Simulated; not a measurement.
# CaGaSnH: response to strain, part 2 of 2

Aim: deform CaGaSnH (equal xx and yy strain of -1 %) and compute stress, forces and field gradients with LAPW, PAW and all-electron datasets made for the crystal.

DFT LDA; a database cell (COD). «Crystal datasets» are all-electron PAW datasets made for this crystal. Earlier steps stand in the parts before.

## 5. Datasets made for this crystal

File input.yaml:

```yaml
crystal:
  lattice:
    - [4.3413460277, 0.0, 0.0]
    - [-2.1706730139, 3.7597159466, 0.0]
    - [0.0, 0.0, 4.9679]
  atoms:
    - { symbol: Ca, position: [0.3333333333, 0.6666666667, 0.0] }
    - { symbol: Ga, position: [0.0, 0.0, 0.6164] }
    - { symbol: Sn, position: [0.6666666667, 0.3333333333, 0.4465] }
    - { symbol: H, position: [0.0, 0.0, 0.964] }
kpoints:
  mp_grid: { grid: [8, 8, 6] }
scf:
  occupations: { method: fermi_dirac, width: 0.02 }
hamiltonian:
  xc: lda
  pseudopotentials: { kind: all_electron, datasets: crystal }
output:
  forces: true
  stress: true
  eigenvalues: true
  efg: { contact_densities: true }
```

Started as:

```sh
dft run input.yaml --threads 1 --pin off --max-ram 4096MiB --backend cpu --events-out ev --progress --plain --runs-dir out
```

Output:

```text
hamiltonian.pseudopotentials.datasets: crystal makes datasets for this crystal and solves the spheres of its atoms anew in each pass: cutoff 360.0 eV, the density's 1440.0 eV; for an error of 0.50 meV an atom under PBE, 2.0 meV for the cell; an energy difference from a run of another recipe may be off by several times the error for the cell, under r2SCAN by more, where some 0.1 meV an atom stays at smaller errors; H in spheres of 0.598 Å, 1 of its electrons in bands; Ca in spheres of 1.376 Å, 10 of its electrons in bands; Ga in spheres of 1.122 Å, 13 of its electrons in bands; Sn in spheres of 1.376 Å, 14 of its electrons in bands
Sn: output.efg is read without spin–orbit coupling, which moves field gradients at and beside such atoms by some per cent and up to a factor of two; PAW files take it under magnetization.noncollinear and magnetization.spin_orbit
Engine: dft
Pseudopotentials: kind: all_electron
Pseudopotential: Ca, paw, valence charge 10, recommended cutoff 360 eV (normal), Koelling and Harmon's equation, gaussian nucleus
Pseudopotential: Ga, paw, valence charge 13, recommended cutoff 360 eV (normal), Koelling and Harmon's equation, gaussian nucleus
Pseudopotential: Sn, paw, valence charge 14, recommended cutoff 360 eV (normal), Koelling and Harmon's equation, gaussian nucleus
Pseudopotential: H, paw, valence charge 1, recommended cutoff 360 eV (normal), Koelling and Harmon's equation, gaussian nucleus
Functional definition: SPW92
  exchange = slater_x
  correlation = pw_c
Crystal: 4 atoms, lattice volume = 81.087 Å³
Basis set: ecut = 360 eV, 1287 PW (Γ)
Bands: 23, of which v1, the nominal top of the filled ones, is band 19 counted from 1 (18 counted from 0)
Symmetry: 6 space group operations
Space group: P3m1 (ITA 156), of the structure as read, at distance tolerance 4.3e-5 Å
k-points: 50 of 384 (time reversal used)
Non-local potential: Ca, projectors of the file, l = 0: 2, l = 1: 2, l = 2: 2
Non-local potential: Ga, projectors of the file, l = 0: 1, l = 1: 1, l = 2: 2
Non-local potential: Sn, projectors of the file, l = 0: 1, l = 1: 1, l = 2: 2
Non-local potential: H, projectors of the file, l = 0: 1, l = 1: 1
PAW form: soft (Blöchl's): semilocal exchange-correlation on the pseudo side does not see the compensation charge
PAW one-centre angular grid: Ca, 110 points (default); XC on its mesh's 1969 points in the sphere
PAW one-centre angular grid: Ga, 590 points (default); XC on its mesh's 1849 points in the sphere
PAW one-centre angular grid: Sn, 590 points (default); XC on its mesh's 1863 points in the sphere
PAW one-centre angular grid: H, 110 points (default); XC on its mesh's 1987 points in the sphere
Initial density: superposition of atomic densities (neutral atoms: chi_scale 0, normalization atom)
Initial wavefunctions: pseudopotential atomic-orbital guess
Functional: x = slater, c = lda
iter 1 solved again at ethr=2.55e-3 eV; its pass at ethr=1.00e-1 eV (dr2=9.70e-1 eV) is discarded
SCF iter   1: F=—  HF=-239256.900141 eV  |F-HF|=—  |Δ(HF+E_count)|=         —  Δρ=3.45e-2  dr2=9.84e-1  ethr=2.55e-3  ⟨swp⟩=4.6  Hψ=6020  notcnv=0
preconditioner: auto → Resta (q_TF=auto, 2.405 Å⁻¹)  ε∞=3.1  [insulator: Δε(μ)=0.331 eV  Ē_g=17.057 eV  σ=0.020 eV  W_gap=1.00  n_scr=20 (ndim 8)  ℏωp=24.7 eV  f_vac=0.000  D(μ)=0.00/eV (n_scr^D=0)  ε∞_Penn≈3.1]
SCF iter   2: F=—  HF=-239256.622596 eV  |F-HF|=—  |Δ(HF+E_count)|=   2.78e-1  Δρ=1.69e-2  dr2=2.48e-1  ethr=2.55e-3  ⟨swp⟩=3.5  Hψ=2565  notcnv=0  defer=5
iter 3 solved again at ethr=1.53e-5 eV; its pass at ethr=6.53e-4 eV (dr2=5.81e-3 eV) is discarded
SCF iter   3: F=—  HF=-239256.550135 eV  |F-HF|=—  |Δ(HF+E_count)|=   7.25e-2  Δρ=2.93e-3  dr2=5.93e-3  ethr=1.53e-5  ⟨swp⟩=4.0  Hψ=5768  notcnv=0  defer=47
SCF iter   4: F=—  HF=-239256.549871 eV  |F-HF|=—  |Δ(HF+E_count)|=   2.63e-4  Δρ=1.27e-3  dr2=1.04e-3  ethr=1.53e-5  ⟨swp⟩=3.5  Hψ=2792  notcnv=0  defer=14
SCF iter   5: F=—  HF=-239256.549787 eV  |F-HF|=—  |Δ(HF+E_count)|=   8.49e-5  Δρ=5.96e-4  dr2=2.68e-4  ethr=2.74e-6  ⟨swp⟩=3.2  Hψ=3017  notcnv=0  defer=8
SCF iter   6: F=—  HF=-239256.549788 eV  |F-HF|=—  |Δ(HF+E_count)|=   1.77e-6  Δρ=2.32e-4  dr2=4.16e-5  ethr=7.04e-7  ⟨swp⟩=3.1  Hψ=2380  notcnv=0  defer=5
SCF iter   7: F=—  HF=-239256.549794 eV  |F-HF|=—  |Δ(HF+E_count)|=   5.27e-6  Δρ=9.25e-5  dr2=6.73e-6  ethr=1.09e-7  ⟨swp⟩=2.4  Hψ=2141  notcnv=0  defer=3
SCF iter   8: F=—  HF=-239256.549795 eV  |F-HF|=—  |Δ(HF+E_count)|=   1.34e-6  Δρ=2.06e-5  dr2=3.53e-7  ethr=1.77e-8  ⟨swp⟩=3.1  Hψ=2405  notcnv=0  defer=3
SCF iter   9: F=-239256.549795 eV  HF=-239256.549795 eV  |F-HF|=2.88e-9  |Δ(HF+E_count)|=   2.99e-8  Δρ=2.99e-6  dr2=8.92e-9  ethr=9.30e-10  ⟨swp⟩=3.1  Hψ=2540  notcnv=0  defer=3
SCF 1 converged in 9 iterations: F = -239256.549795 eV  dr2 = 8.92e-9
  Residual-converged pass: ⟨swp⟩=4.0  Hψ=2998  notcnv=0  max |occ|·‖R‖ = 6.6e-6 eV (tolerance 6.7e-6 eV)  dr2=9.04e-9  dr2_onsite=6.68e-9  max |Δocc| = 1.5e-10
SCF converged after 9 iterations
Free energy (F): -239256.549795 eV
Harris-Foulkes:  -239256.549795 eV  (|F-HF|=2.88e-9)
Internal energy: -239256.549764 eV  (E = F + TS)
E sigma→0 (E₀):  -239256.549780 eV
Entropy (-TS):   -0.000031 eV (-0.008 meV/atom)
Past the cutoff: the bands carry plane waves up to 1.75 times it, of which those up to 1.5 times it add -0.000204 eV an atom, each by itself; the spheres take 0.000319 eV an atom off the energy for waves past 1.75 times it
By the cutoff:   a pressure is off by up to 0.007 GPa (1.2 times the spheres' own share and the shells' term, over an atom's volume, and 0.004 GPa: a bound that held against runs at twice the plane waves)
Past the cutoffs: a stress includes 0.0019 GPa for waves and charges beyond them, in addition to the slope of what the spheres take
In the spheres:  the bands' charges fall short by 1.4e-6 e at most (sound up to 1e-3)
Fermi energy:    10.318155 eV
--- Per-component energies (eV) ---
  The terms above E_closure are by the made datasets' own strengths, without shells solved beside the bands.
--- Forces (eV/Å), atoms counted from 1 ---
  atom   1  Ca     0.00000000    -0.00000000    -0.05566643
  atom   2  Ga    -0.00000000    -0.00000000     0.01925682
  atom   3  Sn    -0.00000000     0.00000000     0.09557908
  atom   4  H     -0.00000000     0.00000000    -0.05917561
  max |Σ_I F_I| component: 6.13e-6 eV/Å
--- Stress (GPa, compression-positive) ---
       -3.119322      -0.000000      -0.000000
       -0.000000      -3.119322       0.000000
       -0.000000       0.000000      -3.480001
  P = ⅓ Tr σ = -3.2395 GPa (-32.395 kbar)
--- PAW observables at the nuclei: V_zz in 10²¹ V/m², potentials from the cell's mean, atoms counted from 1 ---
  atom   1  Ca V_zz =    +0.946661   η = 0.0000   by run symmetry: allowed
            electrostatic potential = -2211.574945 V   contact ρ = 41011.035430 e/Å³
  atom   2  Ga V_zz =    +3.594866   η = 0.0000   by run symmetry: allowed
            electrostatic potential = -4127.961441 V   contact ρ = 186541.140875 e/Å³
  atom   3  Sn V_zz =    -7.108315   η = 0.0000   by run symmetry: allowed
            electrostatic potential = -8167.185717 V   contact ρ = 1231323.451997 e/Å³
  atom   4  H  V_zz =    +0.390881   η = 0.0000   by run symmetry: allowed
            electrostatic potential = -42.771309 V   contact ρ = 2.552154 e/Å³
--- Band table (eV; the first three rows and the last of 50) ---
  k-point 0: bands = ["-31.3114", "-12.5997", "-12.5276", "-12.5276", "-11.0212", "-11.0212", "-10.9508", "-10.9508", "-10.9439", "-5.1524", "-5.0921", "-5.0921", "-5.0526", "-5.0526", "-0.2361", "5.1280", "7.7003", "9.4687", "9.4687", "11.0822", "12.7617"]
  k-point 1: bands = ["-31.3113", "-12.6022", "-12.5276", "-12.5276", "-11.0214", "-11.0214", "-10.9506", "-10.9506", "-10.9434", "-5.1509", "-5.0923", "-5.0923", "-5.0527", "-5.0527", "-0.1226", "4.5265", "8.2948", "9.5979", "9.5979", "11.2403", "12.1830"]
  k-point 2: bands = ["-31.3112", "-12.6070", "-12.5276", "-12.5276", "-11.0218", "-11.0218", "-10.9501", "-10.9501", "-10.9422", "-5.1478", "-5.0927", "-5.0927", "-5.0528", "-5.0528", "0.1495", "3.6157", "9.2455", "9.9441", "9.9441", "11.3068", "11.5706"]
  k-point 49: bands = ["-31.3083", "-12.6018", "-12.5688", "-12.5521", "-11.0197", "-11.0136", "-10.9525", "-10.9478", "-10.9323", "-5.1260", "-5.1108", "-5.0856", "-5.0574", "-5.0468", "2.4377", "3.0809", "5.4246", "6.9081", "7.9651", "11.1194", "12.8192"]
```

It took 43 s on 1 thread of Arm Neoverse V1, shared host; peak memory 0.88 GiB.

Read from it: pressure -3.24 GPa; gap on the k mesh 0.20 eV; largest force 0.096 eV/Å; Vzz Ca1 0.95 (η = 0.00), Ga2 3.59 (η = 0.00), Sn3 -7.11 (η = 0.00), H4 0.39 (η = 0.00) (10²¹ V/m²).

## 6. Side by side

Stress (GPa, compression positive):

```csv
method,xx,yy,zz,yz,xz,xy
LAPW,-3.12,-3.12,-3.48,0.00,0.00,0.00
PAW,-3.12,-3.12,-3.48,0.00,0.00,0.00
crystal datasets,-3.12,-3.12,-3.48,0.00,0.00,0.00
```

Forces (eV/Å):

```csv
atom,LAPW x,LAPW y,LAPW z,PAW x,PAW y,PAW z,crystal datasets x,crystal datasets y,crystal datasets z
Ca1,0.000,0.000,-0.056,0.000,0.000,-0.055,0.000,0.000,-0.056
Ga2,0.000,0.000,0.019,0.000,0.000,0.020,0.000,0.000,0.019
Sn3,0.000,0.000,0.096,0.000,0.000,0.096,0.000,0.000,0.096
H4,0.000,0.000,-0.059,0.000,0.000,-0.061,0.000,0.000,-0.059
```

| method | pressure (GPa) | gap on the k mesh (eV) | largest force (eV/Å) | Vzz Ca1 (10²¹ V/m²) | Vzz Ga2 (10²¹ V/m²) | Vzz Sn3 (10²¹ V/m²) | SCF cycles, by the record's count |
| --- | --- | --- | --- | --- | --- | --- | --- |
| LAPW | -3.24 | 0.20 | 0.096 | – | – | – | 9 |
| PAW | -3.24 | 0.20 | 0.096 | 0.93 | 3.58 | -7.17 | 7 |
| crystal datasets | -3.24 | 0.20 | 0.096 | 0.95 | 3.59 | -7.11 | 9 |

## 7. What came out

What follows sums up all 2 parts.

```
                                 quantity                                              value
                                 pressure  LAPW -3.24, PAW -3.24, crystal datasets -3.24 GPa
largest shear or deviatoric stress (LAPW)                                           0.24 GPa
```

The largest part of the stress beyond the pressure is 0.24 GPa in size, in the zz component; the atoms are carried along and not relaxed. No run of the undeformed cell stands beside it, so pressure and stress hold what the given cell had before the change, as far as its symmetry allows. PAW: stress within 0.01 GPa of LAPW, forces within 2 meV/Å. Crystal datasets: stress within 0.01 GPa of LAPW, forces within 1 meV/Å.
